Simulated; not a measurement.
# CH₄Ga₂: one molecule under many settings, part 2 of 2

Gaussian basis; the settings change from run to run. The steps go on from the part before.

### Step 9. LC-wPBE/def2-mTZVP

Options: a grid of angular degree 23, relativity set to scalar.

in.yaml reads:

```yaml
crystal:
  periodic: [false, false, false]
  atoms:
    - {symbol: C, position_ang: [-0.547072, -0.178495, -0.599455]}
    - {symbol: Ga, position_ang: [0.289704, 1.151343, 0.762914]}
    - {symbol: Ga, position_ang: [0.873764, -1.119445, 0.333302]}
    - {symbol: H, position_ang: [-0.852647, -0.240448, -1.644076]}
    - {symbol: H, position_ang: [-1.461779, -0.103847, 0.023969]}
    - {symbol: H, position_ang: [-0.201217, 2.618781, 1.052463]}
    - {symbol: H, position_ang: [1.960548, -2.195889, 0.025284]}
basis:
  gaussian: {orbitals: def2-mTZVP, final_grid: {core_spheres: 8, valence_spheres: 7, degree: 23}}
hamiltonian: {xc: {name: LC-wPBE}, pseudopotentials: {relativity: scalar}}
output: {forces: true}
```

Launch:

```bash
$ dft run in.yaml --threads 2 --pin off --events-out ev --progress --plain --max-ram 4352MiB
```

The program printed:

```text
Functional definition: LC-wPBE
  name "LC-wPBE"
  cite "Vydrov & Scuseria, J. Chem. Phys. 125, 234109 (2006) doi:10.1063/1.2409292"
  cite "Heyd & Scuseria, J. Chem. Phys. 120, 7274 (2004) doi:10.1063/1.1668634"
  cite "Ernzerhof & Perdew, J. Chem. Phys. 109, 3313 (1998) doi:10.1063/1.476928"
  cite "Perdew, Burke & Ernzerhof, Phys. Rev. Lett. 77, 3865 (1996) doi:10.1103/PhysRevLett.77.3865"
  parent pbe
  parameter omega = 0.4/bohr
  exchange = pbe_x_sr(omega) + exact_x_lr(omega)
  correlation = pbe_c
1110 factors; their error is unknown
362 factors; integrals over basis functions are off by at most 7.1e-6 eV
mean field evaluation 1: about -106655.4575 eV, gradient 5.9e1 eV
mean field evaluation 2: about -106654.4237 eV, gradient 6.4e1 eV
mean field evaluation 4: about -106662.2430 eV, gradient 3.3e0 eV
mean field evaluation 8: about -106662.2671 eV, gradient 1.1e-1 eV
mean field evaluation 16: about -106662.2283 eV, gradient 3.0e-4 eV
mean field -106662.22828540 eV, -3919.7645912335 hartree, gradient 8.9e-6 eV, S^2 0.000000; 0 other end points of the search recorded, 0 dependent functions left out
the calculation of the forces begins
reference -106662.22828541 eV, -3919.7645912338 hartree; 36, 36 occupied and 67, 67 virtual orbitals, 1110 factors
Total energy: -106662.22828541 eV, -3919.7645912338 hartree
Relativity: scalar
Atom 0 at    -0.547072    -0.178495    -0.599455 Å, force     0.247673     0.084424     0.404136 eV/Å
Atom 1 at     0.289704     1.151343     0.762914 Å, force    -0.081958    -0.335379    -0.259934 eV/Å
Atom 2 at     0.873764    -1.119445     0.333302 Å, force    -0.164602     0.471716    -0.254647 eV/Å
Atom 3 at    -0.852647    -0.240448    -1.644076 Å, force     0.063594     0.022493     0.074843 eV/Å
Atom 4 at    -1.461779    -0.103847     0.023969 Å, force     0.041475    -0.126880    -0.050462 eV/Å
Atom 5 at    -0.201217     2.618781     1.052463 Å, force     0.145500    -0.348251    -0.054385 eV/Å
Atom 6 at     1.960548    -2.195889     0.025284 Å, force    -0.251681     0.231876     0.140449 eV/Å
Dipole moment:     0.000140    -0.023515     0.029740 e Å
```

Run time: 1.6 s. Hardware: 2 threads of Arm Neoverse V2, shared host.

Largest force 0.561 eV/Å, dipole 0.18 D.

### Step 10. B2GP-PLYP/def2-mTZVP

This run has coordinates scaled by 1.05.

in.yaml reads:

```yaml
crystal:
  periodic: [false, false, false]
  atoms:
    - {symbol: C, position_ang: [-0.574426, -0.187420, -0.629428]}
    - {symbol: Ga, position_ang: [0.304189, 1.208910, 0.801059]}
    - {symbol: Ga, position_ang: [0.917452, -1.175417, 0.349967]}
    - {symbol: H, position_ang: [-0.895279, -0.252470, -1.726280]}
    - {symbol: H, position_ang: [-1.534868, -0.109039, 0.025168]}
    - {symbol: H, position_ang: [-0.211278, 2.749720, 1.105086]}
    - {symbol: H, position_ang: [2.058576, -2.305683, 0.026548]}
basis:
  gaussian: {orbitals: def2-mTZVP}
hamiltonian: {xc: {name: B2GP-PLYP}}
output: {forces: true}
```

The command is unchanged.

The program printed:

```text
Functional definition: B2GP-PLYP
  name "B2GP-PLYP"
  cite "Karton, Tarnopolsky, Lamère, Schatz & Martin, J. Phys. Chem. A 112, 12868 (2008) doi:10.1021/jp801805p"
  cite "Becke, Phys. Rev. A 38, 3098 (1988) doi:10.1103/PhysRevA.38.3098"
  cite "Lee, Yang & Parr, Phys. Rev. B 37, 785 (1988) doi:10.1103/PhysRevB.37.785"
  parameter a = 0.65
  parameter c = 0.36
  exchange = (1 - a)*b88_x + a*exact_x
  correlation = (1 - c)*lyp_c + c*(mp2_os + mp2_ss)
979 factors; integrals over basis functions are off by at most 1.2e-3 eV
mean field evaluation 1: about -105814.1346 eV, gradient 4.7e1 eV
mean field evaluation 2: about -105814.1349 eV, gradient 4.7e1 eV
mean field evaluation 4: about -105819.8620 eV, gradient 4.1e0 eV
mean field evaluation 8: about -105819.9431 eV, gradient 1.2e-1 eV
mean field evaluation 16: about -105819.9433 eV, gradient 2.2e-4 eV
mean field -105819.94328734 eV, -3888.8111884762 hartree, gradient 4.7e-6 eV, S^2 0.000000; 0 other end points of the search recorded, 0 dependent functions left out
19 core orbitals not correlated: weight in the atoms' cores, before any rotation towards them, 1.000 or more for the frozen orbitals, at most 0.000 for the correlated occupied ones
reference -105819.94341335 eV, -3888.8111931066 hartree; 17, 17 occupied and 67, 67 virtual orbitals, 979 factors
second order -16.67191602 eV of doubles, -0.00000000 eV of singles
the calculation of the forces begins
Total energy: -105825.94530311 eV, -3889.0317584873 hartree
Atom 0 at    -0.574426    -0.187420    -0.629428 Å, force    -0.656873    -0.034856     0.194188 eV/Å
Atom 1 at     0.304189     1.208910     0.801059 Å, force    -0.280837    -0.147273    -0.429496 eV/Å
Atom 2 at     0.917452    -1.175417     0.349967 Å, force    -0.477748     0.413047    -0.508162 eV/Å
Atom 3 at    -0.895279    -0.252470    -1.726280 Å, force     0.466043     0.092015     1.585073 eV/Å
Atom 4 at    -1.534868    -0.109039     0.025168 Å, force     1.262118    -0.194595    -0.854958 eV/Å
Atom 5 at    -0.211278     2.749720     1.105086 Å, force     0.253382    -0.786630    -0.132724 eV/Å
Atom 6 at     2.058576    -2.305683     0.026548 Å, force    -0.566085     0.658293     0.146080 eV/Å
Dipole moment:     0.028987    -0.017731     0.042251 e Å
```

Run time: 6 s. Hardware: 2 threads of Arm Neoverse V2, shared host.

Largest force 1.655 eV/Å, dipole 0.26 D.

### Step 11. The runs in one table

```csv
level,charge,multiplicity,geometry,functions,energy (eV),time
B3LYP5/cc-pVTZ-DK,0,3,relaxed,172,-106885.916,33 s
wB97X/def2-mTZVP,-1,2,relaxed,103,-105858.662,11 s
HF/def2-TZVP,0,3,relaxed,151,-105758.975,15 s
PBE0-DH/aug-pcseg-2,0,1,shaken,256,-105832.103,1.7 min
r2SCAN0/cc-pVDZ,0,1,shaken,88,-105850.386,13 s
B97M-V/ANO-RCC-VTZP,0,1,shaken,172,-106867.547,14 s
HSE06/pcseg-2,1,2,relaxed,172,-105835.775,9.5 s
LC-wPBE/def2-mTZVP,0,1,relaxed,103,-106662.228,1.6 s
B2GP-PLYP/def2-mTZVP,0,1,scaled,103,-105825.945,6 s
```

### Step 12. Summary of results

This closing draws on all 2 parts.

| quantity | value |
| --- | --- |
| runs | 9 |
| quickest | LC-wPBE/def2-mTZVP, 1.6 s |
| slowest | PBE0-DH/aug-pcseg-2, 1.7 min |

What this shows: The runs differ in state or geometry as well as level, so their energies can't be set against each other. PBE0-DH/aug-pcseg-2 took 62 times as long as LC-wPBE/def2-mTZVP. The jobs differ in tasks and options as well as level. At the PBE0-D4/def2-TZVP geometry and in the same state, runs without warnings or point charges leave forces up to 0.56 eV/Å (LC-wPBE/def2-mTZVP), against 18.0 eV/Å where the atoms were moved.
